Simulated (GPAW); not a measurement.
Crystal: Al3Au.

```
CELL_PARAMETERS angstrom
-2.02533 2.02533 4.05660
2.02533 -2.02533 4.05660
2.02533 2.02533 -4.05660
ATOMIC_POSITIONS crystal
Au 0.00000 0.00000 0.00000
Al 0.50000 0.50000 0.00000
Al 0.25000 0.75000 0.50000
Al 0.75000 0.25000 0.50000
```

The cell comes from a database or a generator and needn't be the stable form of this composition.

| Quantity | Value |
| --- | --- |
| Program | GPAW 26.7.0 |
| Task | relaxation of cell and atoms |
| Functional | PBEsol |
| Dispersion | D3(BJ)+ATM |
| Potentials or basis | PAW data sets generated in the run's folder for this functional |
| Cutoff | 600 eV |
| Basis | pw |
| k mesh | 6 × 6 × 6 |
| Occupations | fermi-dirac, width 0.05 eV |
| Spin | no spin polarisation |

At the start: pressure -5.5 GPa; volume 16.64 Å³/atom.

Q: How do energy, volume and symmetry change on relaxing?

A: Over 6 steps the energy falls by 16.9 meV/atom and the volume is 15.75 Å³/atom (-5.4 %); space group I4/mmm (No. 139, to 0.05 Å).

The path:
```
step  energy change (eV)  largest force (eV/Å)  pressure (GPa)  volume (Å³)
   1              0.0000                0.0000           -5.47        66.56
   2             -0.0134                0.0000           -4.94        66.16
   3             -0.0657                0.0000            0.59        62.70
   4             -0.0662                0.0000           -0.01        63.02
   5             -0.0663                0.0000            0.00        63.02
   6             -0.0676                0.0000            0.05        63.00
```

Final structure:
```
Au Al
1.0
    -1.98124    1.98124    4.01215
     1.98124   -1.98124    4.01215
     1.98124    1.98124   -4.01215
Au Al
1 3
Cartesian
  0.0000 0.0000 0.0000
  0.0000 0.0000 4.0122
  1.9812 0.0000 2.0061
  0.0000 1.9812 2.0061
```

Caveat: the k mesh is coarse (spacing up to 0.37 Å⁻¹), so the values aren't converged; with this Au data set, volumes or pressures lay over 1.5 % or 2 GPa off other programs in two to four cells of ten; the real-space grid changes only in steps as the cell moves; pairwise dispersion overbinds metals, which lowers pressure and volume.

Timing: the GPAW run behind this (4 atoms in its input) took 3.3 min on one thread of Arm Neoverse V1. The host was shared with other jobs.
